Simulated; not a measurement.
# C3H8BO radical: one molecule under many settings

How do the results and run time of C3H8BO radical respond when the settings are drawn wide?

Computed with an electronic-structure code, Gaussian basis. Level: the settings change from run to run.

### 1 The relaxed structure

An earlier PBE0-D4 in a triple-zeta def2 set relaxation fixed the geometry.

SMILES `[BH]OC(C)C`, 13 atoms, charge 0, spin multiplicity 2.

Atoms are counted from 1 here; the program's logs count them from 0.

Bond lengths: B1–O2 1.321 Å, B1–H6 1.201 Å, O2–C3 1.440 Å, C3–C4 1.511 Å, C3–C5 1.511 Å, C3–H7 1.096 Å, C4–H8 1.092 Å, C4–H9 1.092 Å, C4–H10 1.091 Å, C5–H11 1.092 Å, C5–H12 1.091 Å, C5–H13 1.092 Å. Angles: O2–B1–H6 121.6°, B1–O2–C3 123.6°, O2–C3–C4 108.0°, O2–C3–C5 107.9°, O2–C3–H7 107.6°, C4–C3–C5 113.2°, C4–C3–H7 110.0°, C5–C3–H7 110.0°, C3–C4–H8 110.2°, C3–C4–H9 110.4°, C3–C4–H10 110.8°, H8–C4–H9 108.5°, H8–C4–H10 108.4°, H9–C4–H10 108.5°, C3–C5–H11 110.4°, C3–C5–H12 110.8°, C3–C5–H13 110.2°, H11–C5–H12 108.5° and more.

### 2 SPW92/def2-SVP

The input, in.yaml:

```yaml
crystal:
  periodic: [false, false, false]
  atoms:
    - {symbol: B, position_ang: [0.828434, 2.239801, 0.372782]}
    - {symbol: O, position_ang: [0.014576, 1.292648, -0.056696]}
    - {symbol: C, position_ang: [0.254274, -0.113737, 0.140518]}
    - {symbol: C, position_ang: [-0.866736, -0.663449, 0.990884]}
    - {symbol: C, position_ang: [0.343445, -0.765789, -1.219120]}
    - {symbol: H, position_ang: [0.592151, 3.403367, 0.189920]}
    - {symbol: H, position_ang: [1.209198, -0.215857, 0.668513]}
    - {symbol: H, position_ang: [-0.722014, -1.732699, 1.159080]}
    - {symbol: H, position_ang: [-1.828352, -0.517830, 0.493247]}
    - {symbol: H, position_ang: [-0.898848, -0.163113, 1.960380]}
    - {symbol: H, position_ang: [-0.589017, -0.624834, -1.770647]}
    - {symbol: H, position_ang: [1.159489, -0.335779, -1.802546]}
    - {symbol: H, position_ang: [0.523703, -1.837430, -1.111415]}
basis:
  gaussian: {orbitals: def2-SVP}
magnetization: {spin_polarized: true, initial_magnetization: 1}
hamiltonian: {xc: {name: SPW92}}
output: {forces: true}
```

Launch:

```
> dft run in.yaml --threads 2 --pin off --events-out ev --progress --plain --max-ram 31744MiB --backend cpu
```

Log:

```text
Functional definition: SPW92
  name "SPW92"
  cite "Dirac, Proc. Camb. Phil. Soc. 26, 376 (1930) doi:10.1017/S0305004100016108"
  cite "Slater, Phys. Rev. 81, 385 (1951) doi:10.1103/PhysRev.81.385"
  cite "Perdew & Wang, Phys. Rev. B 45, 13244 (1992) doi:10.1103/PhysRevB.45.13244"
  exchange = slater_x
  correlation = pw_c
1235 factors; their error is unknown
mean field evaluation 1: about -5893.9553 eV, gradient 5.0e1 eV
mean field evaluation 2: about -5865.2268 eV, gradient 9.3e1 eV
mean field evaluation 4: about -5905.9617 eV, gradient 5.6e0 eV
mean field evaluation 8: about -5906.0955 eV, gradient 1.8e-1 eV
mean field evaluation 16: about -5906.0453 eV, gradient 3.0e-4 eV
mean field -5906.04527435 eV, -217.0431605709 hartree, gradient 2.0e-5 eV, S^2 0.751871; 0 other end points of the search recorded, 0 dependent functions left out
the calculation of the forces begins
reference -5906.04530908 eV, -217.0431618475 hartree; 20, 19 occupied and 90, 91 virtual orbitals, 1235 factors
Total energy: -5906.04530908 eV, -217.0431618475 hartree
Atom 0 at     0.828434     2.239801     0.372782 Å, force     0.024341    -0.575275     0.036035 eV/Å
Atom 1 at     0.014576     1.292648    -0.056696 Å, force     0.170380    -0.181934     0.109584 eV/Å
Atom 2 at     0.254274    -0.113737     0.140518 Å, force    -0.786580     0.095577    -0.439416 eV/Å
Atom 3 at    -0.866736    -0.663449     0.990884 Å, force     0.600790     0.277433    -0.434909 eV/Å
Atom 4 at     0.343445    -0.765789    -1.219120 Å, force    -0.030340     0.329371     0.717967 eV/Å
Atom 5 at     0.592151     3.403367     0.189920 Å, force    -0.113913     0.536883    -0.087212 eV/Å
Atom 6 at     1.209198    -0.215857     0.668513 Å, force     0.596231    -0.024768     0.329491 eV/Å
Atom 7 at    -0.722014    -1.732699     1.159080 Å, force     0.079135    -0.594632     0.091302 eV/Å
Atom 8 at    -1.828352    -0.517830     0.493247 Å, force    -0.544569     0.094516    -0.303298 eV/Å
Atom 9 at    -0.898848    -0.163113     1.960380 Å, force    -0.015444     0.292961     0.554093 eV/Å
Atom 10 at    -0.589017    -0.624834    -1.770647 Å, force    -0.545530     0.093480    -0.301704 eV/Å
Atom 11 at     1.159489    -0.335779    -1.802546 Å, force     0.467853     0.252193    -0.331592 eV/Å
Atom 12 at     0.523703    -1.837430    -1.111415 Å, force     0.097647    -0.595806     0.059659 eV/Å
Dipole moment:    -0.128951    -0.440133    -0.054397 e Å
```

It took 1.2 s on 2 threads of AMD EPYC 7R13, shared host.

Largest force 0.906 eV/Å, dipole 2.22 D, ⟨S²⟩ 0.752.

### 3 B3LYP/x2c-TZVPPall

Set apart from the defaults: restricted open-shell orbitals, density fitting with def2-universal-jkfit, the search for lower states set to full.

Changes to in.yaml since step 2:

```diff
@@ -17,5 +17,6 @@
 basis:
-  gaussian: {orbitals: def2-SVP}
-magnetization: {spin_polarized: true, initial_magnetization: 1}
-hamiltonian: {xc: {name: SPW92}}
+  gaussian: {orbitals: x2c-TZVPPall, fitting: {mean_field: def2-universal-jkfit}}
+magnetization: {spin_polarized: false, initial_magnetization: 1}
+hamiltonian: {xc: {name: B3LYP}}
+scf: {lower_state_search: full}
 output: {forces: true}
```

Launched as before.

Log:

```text
Functional definition: B3LYP
  name "B3LYP"
  cite "Stephens, Devlin, Chabalowski & Frisch, J. Phys. Chem. 98, 11623 (1994) doi:10.1021/j100096a001"
  cite "Becke, Phys. Rev. A 38, 3098 (1988) doi:10.1103/PhysRevA.38.3098"
  cite "Lee, Yang & Parr, Phys. Rev. B 37, 785 (1988) doi:10.1103/PhysRevB.37.785"
  cite "Vosko, Wilk & Nusair, Can. J. Phys. 58, 1200 (1980) doi:10.1139/p80-159"
  parameter a0 = 0.2
  parameter ax = 0.72
  parameter ac = 0.81
  exchange = (1 - a0 - ax)*slater_x + ax*b88_x + a0*exact_x
  correlation = (1 - ac)*vwn_rpa_c + ac*lyp_c
521 factors; integrals over basis functions are off by at most 9.8e-1 eV
mean field evaluation 1: about -5958.1546 eV, gradient 7.2e1 eV
mean field evaluation 2: about -5958.1530 eV, gradient 7.2e1 eV
mean field evaluation 4: about -5967.7479 eV, gradient 3.0e1 eV
mean field evaluation 8: about -5969.4690 eV, gradient 1.4e-1 eV
mean field evaluation 16: about -5969.4692 eV, gradient 3.4e-5 eV
mean field evaluation 32: about -5711.5231 eV, gradient 2.3e2 eV
mean field evaluation 64: about -5969.4690 eV, gradient 2.7e-1 eV
mean field evaluation 96: about -5969.4692 eV, gradient 8.2e-1 eV
mean field -5969.46915825 eV, -219.3739453141 hartree, gradient 3.4e-5 eV, S^2 0.750000; 5 other end points of the search recorded, 0 dependent functions left out
the calculation of the forces begins
reference -5969.46945815 eV, -219.3739563351 hartree; 20, 19 occupied and 247, 248 virtual orbitals, 521 factors
Total energy: -5969.46945815 eV, -219.3739563351 hartree
Relativity: scalar
Atom 0 at     0.828434     2.239801     0.372782 Å, force    -0.023213     0.265312    -0.026553 eV/Å
Atom 1 at     0.014576     1.292648    -0.056696 Å, force    -0.001317     0.298914    -0.010943 eV/Å
Atom 2 at     0.254274    -0.113737     0.140518 Å, force     0.191821    -0.247104     0.114786 eV/Å
Atom 3 at    -0.866736    -0.663449     0.990884 Å, force    -0.174289    -0.098152     0.155175 eV/Å
Atom 4 at     0.343445    -0.765789    -1.219120 Å, force     0.033681    -0.115499    -0.222921 eV/Å
Atom 5 at     0.592151     3.403367     0.189920 Å, force     0.036991    -0.100820     0.025291 eV/Å
Atom 6 at     1.209198    -0.215857     0.668513 Å, force    -0.075491    -0.001521    -0.041300 eV/Å
Atom 7 at    -0.722014    -1.732699     1.159080 Å, force    -0.020724     0.049109     0.006095 eV/Å
Atom 8 at    -1.828352    -0.517830     0.493247 Å, force     0.038558    -0.014095     0.040389 eV/Å
Atom 9 at    -0.898848    -0.163113     1.960380 Å, force    -0.012866    -0.035704    -0.041752 eV/Å
Atom 10 at    -0.589017    -0.624834    -1.770647 Å, force     0.054286    -0.015086     0.011669 eV/Å
Atom 11 at     1.159489    -0.335779    -1.802546 Å, force    -0.043050    -0.033008     0.014294 eV/Å
Atom 12 at     0.523703    -1.837430    -1.111415 Å, force    -0.004388     0.047654    -0.024232 eV/Å
Dipole moment:    -0.084356    -0.405184    -0.030515 e Å
```

It took 21 s on 2 threads of AMD EPYC 7R13, shared host.

Largest force 0.333 eV/Å, dipole 1.99 D.

### 4 CCSD/def2-SVPD

Set apart from the defaults: charge +1, multiplicity 1, atoms shaken by 0.15 Å, density fitting with def2-universal-jkfit, a grid of angular degree 11.

The input, in.yaml:

```yaml
crystal:
  periodic: [false, false, false]
  atoms:
    - {symbol: B, position_ang: [0.641189, 2.189944, 0.216337]}
    - {symbol: O, position_ang: [-0.051815, 1.453730, -0.263590]}
    - {symbol: C, position_ang: [0.081583, 0.061220, -0.074917]}
    - {symbol: C, position_ang: [-0.700915, -0.610201, 1.086440]}
    - {symbol: C, position_ang: [0.165541, -0.884739, -1.211468]}
    - {symbol: H, position_ang: [0.839196, 3.469086, -0.123405]}
    - {symbol: H, position_ang: [1.206323, -0.171687, 0.518550]}
    - {symbol: H, position_ang: [-0.892530, -1.966826, 0.938517]}
    - {symbol: H, position_ang: [-1.715427, -0.386814, 0.426004]}
    - {symbol: H, position_ang: [-0.795120, -0.168564, 2.180653]}
    - {symbol: H, position_ang: [-0.521158, -0.612601, -1.870001]}
    - {symbol: H, position_ang: [1.115542, -0.094930, -1.858764]}
    - {symbol: H, position_ang: [0.504559, -1.746550, -1.088143]}
basis:
  gaussian: {orbitals: def2-SVPD, fitting: {mean_field: def2-universal-jkfit}, final_grid: {core_spheres: 5, valence_spheres: 4, degree: 11}}
total_charge: 1
hamiltonian: {xc: {name: HF}}
correlation: {method: ccsd}
```

Launch:

```
> dft run in.yaml --threads 2 --pin off --events-out ev --progress --plain --max-ram 31744MiB --backend cuda --devices 0, --max-vram 18GiB
```

Log:

```text
Functional definition: HF
  name "HF"
  cite "Fock, Z. Phys. 61, 126 (1930) doi:10.1007/BF01340294"
  parent pbe
  exchange = exact_x
  correlation = 0
521 factors; integrals over basis functions are off by at most 3.5e-1 eV
mean field evaluation 1: about -5901.0624 eV, gradient 5.3e1 eV
mean field evaluation 2: about -5905.9081 eV, gradient 3.2e1 eV
mean field evaluation 4: about -5907.8846 eV, gradient 1.7e0 eV
mean field evaluation 8: about -5907.8957 eV, gradient 1.5e-6 eV
mean field -5907.89567075 eV, -217.1111613844 hartree, gradient 1.5e-6 eV, S^2 0.000000; 0 other end points of the search recorded, 0 dependent functions left out
5 core orbitals not correlated: weight in the atoms' cores, before any rotation towards them, 1.000 or more for the frozen orbitals, at most 0.000 for the correlated occupied ones
reference -5907.89567075 eV, -217.1111613844 hartree; 14, 14 occupied and 148, 148 virtual orbitals, 521 factors
second order -19.50761966 eV of doubles, -0.00000000 eV of singles
cycle   1  -20.28988777 eV  change   -7.8e-1 eV  update   1.1e-1
cycle   2  -20.91339230 eV  change   -6.2e-1 eV  update   3.7e-2
cycle   3  -21.08124505 eV  change   -1.7e-1 eV  update   2.0e-2
cycle   4  -21.07829595 eV  change    2.9e-3 eV  update   5.3e-3
cycle   5  -21.07830993 eV  change   -1.4e-5 eV  update   2.5e-3
cycle   6  -21.07890502 eV  change   -6.0e-4 eV  update   9.9e-4
cycle   7  -21.07870278 eV  change    2.0e-4 eV  update   5.3e-4
cycle   8  -21.07859359 eV  change    1.1e-4 eV  update   2.8e-4
cycle   9  -21.07870733 eV  change   -1.1e-4 eV  update   1.2e-4
cycle  10  -21.07869422 eV  change    1.3e-5 eV  update   5.5e-5
cycle  11  -21.07869857 eV  change   -4.3e-6 eV  update   2.8e-5
cycle  12  -21.07872115 eV  change   -2.3e-5 eV  update   1.1e-5
cycle  13  -21.07872802 eV  change   -6.9e-6 eV  update   5.1e-6
Total energy: -5928.97439877 eV, -217.8857903515 hartree
```

It took 2.7 s on 1 × H100 (card shared with other runs) with 2 threads of AMD EPYC 7R13, shared host; peak host memory 0.8 GiB.

T1 0.015.

### 5 B2GP-PLYP/def2-TZVP

The input, in.yaml:

```yaml
crystal:
  periodic: [false, false, false]
  atoms:
    - {symbol: B, position_ang: [0.828434, 2.239801, 0.372782]}
    - {symbol: O, position_ang: [0.014576, 1.292648, -0.056696]}
    - {symbol: C, position_ang: [0.254274, -0.113737, 0.140518]}
    - {symbol: C, position_ang: [-0.866736, -0.663449, 0.990884]}
    - {symbol: C, position_ang: [0.343445, -0.765789, -1.219120]}
    - {symbol: H, position_ang: [0.592151, 3.403367, 0.189920]}
    - {symbol: H, position_ang: [1.209198, -0.215857, 0.668513]}
    - {symbol: H, position_ang: [-0.722014, -1.732699, 1.159080]}
    - {symbol: H, position_ang: [-1.828352, -0.517830, 0.493247]}
    - {symbol: H, position_ang: [-0.898848, -0.163113, 1.960380]}
    - {symbol: H, position_ang: [-0.589017, -0.624834, -1.770647]}
    - {symbol: H, position_ang: [1.159489, -0.335779, -1.802546]}
    - {symbol: H, position_ang: [0.523703, -1.837430, -1.111415]}
basis:
  gaussian: {orbitals: def2-TZVP}
magnetization: {spin_polarized: true, initial_magnetization: 1}
hamiltonian: {xc: {name: B2GP-PLYP}}
output: {forces: true}
```

Launch:

```
> dft run in.yaml --threads 2 --pin off --events-out ev --progress --plain --max-ram 31744MiB --backend cpu
```

Log:

```text
Functional definition: B2GP-PLYP
  name "B2GP-PLYP"
  cite "Karton, Tarnopolsky, Lamère, Schatz & Martin, J. Phys. Chem. A 112, 12868 (2008) doi:10.1021/jp801805p"
  cite "Becke, Phys. Rev. A 38, 3098 (1988) doi:10.1103/PhysRevA.38.3098"
  cite "Lee, Yang & Parr, Phys. Rev. B 37, 785 (1988) doi:10.1103/PhysRevB.37.785"
  parameter a = 0.65
  parameter c = 0.36
  exchange = (1 - a)*b88_x + a*exact_x
  correlation = (1 - c)*lyp_c + c*(mp2_os + mp2_ss)
1398 factors; integrals over basis functions are off by at most 1.2e-3 eV
mean field evaluation 1: about -5944.7753 eV, gradient 3.5e1 eV
mean field evaluation 2: about -5944.9256 eV, gradient 3.5e1 eV
mean field evaluation 4: about -5950.2750 eV, gradient 5.6e0 eV
mean field evaluation 8: about -5950.4047 eV, gradient 4.5e-1 eV
mean field evaluation 16: about -5950.4072 eV, gradient 1.7e-3 eV
mean field -5950.40723724 eV, -218.6734326377 hartree, gradient 3.4e-6 eV, S^2 0.752880; 0 other end points of the search recorded, 0 dependent functions left out
5 core orbitals not correlated: weight in the atoms' cores, before any rotation towards them, 1.000 or more for the frozen orbitals, at most 0.000 for the correlated occupied ones
reference -5950.40737388 eV, -218.6734376590 hartree; 15, 14 occupied and 183, 184 virtual orbitals, 1398 factors
second order -25.53855931 eV of doubles, -0.00000000 eV of singles
the calculation of the forces begins
Total energy: -5959.60125523 eV, -219.0113065669 hartree
Atom 0 at     0.828434     2.239801     0.372782 Å, force     0.070011     0.317681     0.025274 eV/Å
Atom 1 at     0.014576     1.292648    -0.056696 Å, force    -0.126902     0.022117    -0.071367 eV/Å
Atom 2 at     0.254274    -0.113737     0.140518 Å, force     0.201023    -0.158936     0.117192 eV/Å
Atom 3 at    -0.866736    -0.663449     0.990884 Å, force    -0.141426    -0.059697     0.095011 eV/Å
Atom 4 at     0.343445    -0.765789    -1.219120 Å, force     0.002120    -0.071511    -0.165918 eV/Å
Atom 5 at     0.592151     3.403367     0.189920 Å, force     0.034931    -0.146947     0.025988 eV/Å
Atom 6 at     1.209198    -0.215857     0.668513 Å, force    -0.127193     0.006782    -0.070102 eV/Å
Atom 7 at    -0.722014    -1.732699     1.159080 Å, force    -0.011771     0.100786    -0.013863 eV/Å
Atom 8 at    -1.828352    -0.517830     0.493247 Å, force     0.100241    -0.010397     0.049125 eV/Å
Atom 9 at    -0.898848    -0.163113     1.960380 Å, force     0.002901    -0.049464    -0.100647 eV/Å
Atom 10 at    -0.589017    -0.624834    -1.770647 Å, force     0.095142    -0.009517     0.058590 eV/Å
Atom 11 at     1.159489    -0.335779    -1.802546 Å, force    -0.084560    -0.041883     0.060260 eV/Å
Atom 12 at     0.523703    -1.837430    -1.111415 Å, force    -0.014517     0.100987    -0.009544 eV/Å
Dipole moment:    -0.078068    -0.408489    -0.026801 e Å
```

Wall time 24 s (2 threads of AMD EPYC 7R13, shared host); peak memory 1.1 GiB.

Largest force 0.326 eV/Å, dipole 2.00 D, ⟨S²⟩ 0.753.

### 6 BLYP/def2-TZVP

Options: restricted open-shell orbitals.

Changes to in.yaml since step 5:

```diff
@@ -18,4 +18,3 @@
   gaussian: {orbitals: def2-TZVP}
-magnetization: {spin_polarized: true, initial_magnetization: 1}
-hamiltonian: {xc: {name: B2GP-PLYP}}
-output: {forces: true}
+magnetization: {spin_polarized: false, initial_magnetization: 1}
+hamiltonian: {xc: {name: BLYP}}
```

The command is unchanged.

Log:

```text
Functional definition: BLYP
  name "BLYP"
  cite "Becke, Phys. Rev. A 38, 3098 (1988) doi:10.1103/PhysRevA.38.3098"
  cite "Lee, Yang & Parr, Phys. Rev. B 37, 785 (1988) doi:10.1103/PhysRevB.37.785"
  parameter beta = 0.0042
  parameter a = 0.04918
  parameter b = 0.132
  parameter c = 0.2533
  parameter d = 0.349
  exchange = b88_x(beta = beta)
  correlation = lyp_c(a = a, b = b, c = c, d = d)
1212 factors; their error is unknown
mean field evaluation 1: about -5946.9610 eV, gradient 8.7e1 eV
mean field evaluation 2: about -5887.3287 eV, gradient 1.7e2 eV
mean field evaluation 4: about -5963.2743 eV, gradient 1.1e1 eV
mean field evaluation 8: about -5963.5468 eV, gradient 9.7e-2 eV
mean field evaluation 16: about -5963.5004 eV, gradient 2.9e-4 eV
mean field -5963.50042926 eV, -219.1545985694 hartree, gradient 1.1e-5 eV, S^2 0.750000; 0 other end points of the search recorded, 0 dependent functions left out
reference -5963.50082831 eV, -219.1546132345 hartree; 20, 19 occupied and 183, 184 virtual orbitals, 1212 factors
Total energy: -5963.50082831 eV, -219.1546132345 hartree
```

Run time: 3.6 s. Hardware: 2 threads of AMD EPYC 7R13, shared host.

### 7 SPW92/pcseg-2

Options: charge -1, multiplicity 1, high accuracy.

Changes to in.yaml since step 6:

```diff
@@ -17,4 +17,6 @@
 basis:
-  gaussian: {orbitals: def2-TZVP}
-magnetization: {spin_polarized: false, initial_magnetization: 1}
-hamiltonian: {xc: {name: BLYP}}
+  gaussian: {orbitals: pcseg-2}
+total_charge: -1
+hamiltonian: {xc: {name: SPW92}}
+accuracy: high
+output: {forces: true}
```

The command is unchanged.

Log:

```text
Functional definition: SPW92
  name "SPW92"
  cite "Dirac, Proc. Camb. Phil. Soc. 26, 376 (1930) doi:10.1017/S0305004100016108"
  cite "Slater, Phys. Rev. 81, 385 (1951) doi:10.1103/PhysRev.81.385"
  cite "Perdew & Wang, Phys. Rev. B 45, 13244 (1992) doi:10.1103/PhysRevB.45.13244"
  exchange = slater_x
  correlation = pw_c
4874 factors; integrals over basis functions are off by at most 1.0e-8 eV
mean field evaluation 1: about -5901.2940 eV, gradient 6.5e1 eV
mean field evaluation 2: about -5877.3789 eV, gradient 9.3e1 eV
mean field evaluation 4: about -5912.4814 eV, gradient 8.4e0 eV
mean field evaluation 8: about -5912.6819 eV, gradient 6.7e-1 eV
mean field evaluation 16: about -5912.6584 eV, gradient 5.6e-3 eV
mean field evaluation 32: about -5912.6584 eV, gradient 4.5e-8 eV
mean field -5912.65840028 eV, -217.2861884665 hartree, gradient 4.5e-8 eV, S^2 0.000000; 1 other end points of the search recorded, 0 dependent functions left out
the calculation of the forces begins
reference -5912.65840417 eV, -217.2861886094 hartree; 20, 20 occupied and 242, 242 virtual orbitals, 4874 factors
Total energy: -5912.65840417 eV, -217.2861886094 hartree
Atom 0 at     0.828434     2.239801     0.372782 Å, force     2.193173    -0.191255     1.266110 eV/Å
Atom 1 at     0.014576     1.292648    -0.056696 Å, force    -1.096063    -1.227841    -0.576723 eV/Å
Atom 2 at     0.254274    -0.113737     0.140518 Å, force    -0.838380     0.574424    -0.485666 eV/Å
Atom 3 at    -0.866736    -0.663449     0.990884 Å, force     0.338044     0.087700    -0.456138 eV/Å
Atom 4 at     0.343445    -0.765789    -1.219120 Å, force    -0.197521     0.135270     0.518152 eV/Å
Atom 5 at     0.592151     3.403367     0.189920 Å, force    -0.874922     0.545890    -0.523794 eV/Å
Atom 6 at     1.209198    -0.215857     0.668513 Å, force     0.487130     0.164067     0.264805 eV/Å
Atom 7 at    -0.722014    -1.732699     1.159080 Å, force     0.066814    -0.413289     0.053243 eV/Å
Atom 8 at    -1.828352    -0.517830     0.493247 Å, force    -0.326457     0.071356    -0.187033 eV/Å
Atom 9 at    -0.898848    -0.163113     1.960380 Å, force     0.115899     0.312470     0.384796 eV/Å
Atom 10 at    -0.589017    -0.624834    -1.770647 Å, force    -0.327813     0.069817    -0.179886 eV/Å
Atom 11 at     1.159489    -0.335779    -1.802546 Å, force     0.394403     0.284092    -0.135061 eV/Å
Atom 12 at     0.523703    -1.837430    -1.111415 Å, force     0.065693    -0.412701     0.057194 eV/Å
Dipole moment:    -1.050032    -1.297928    -0.542736 e Å
```

It took 25 s on 2 threads of AMD EPYC 7R13, shared host; peak memory 2 GiB.

Largest force 2.540 eV/Å.

[end of part 1 of 2]
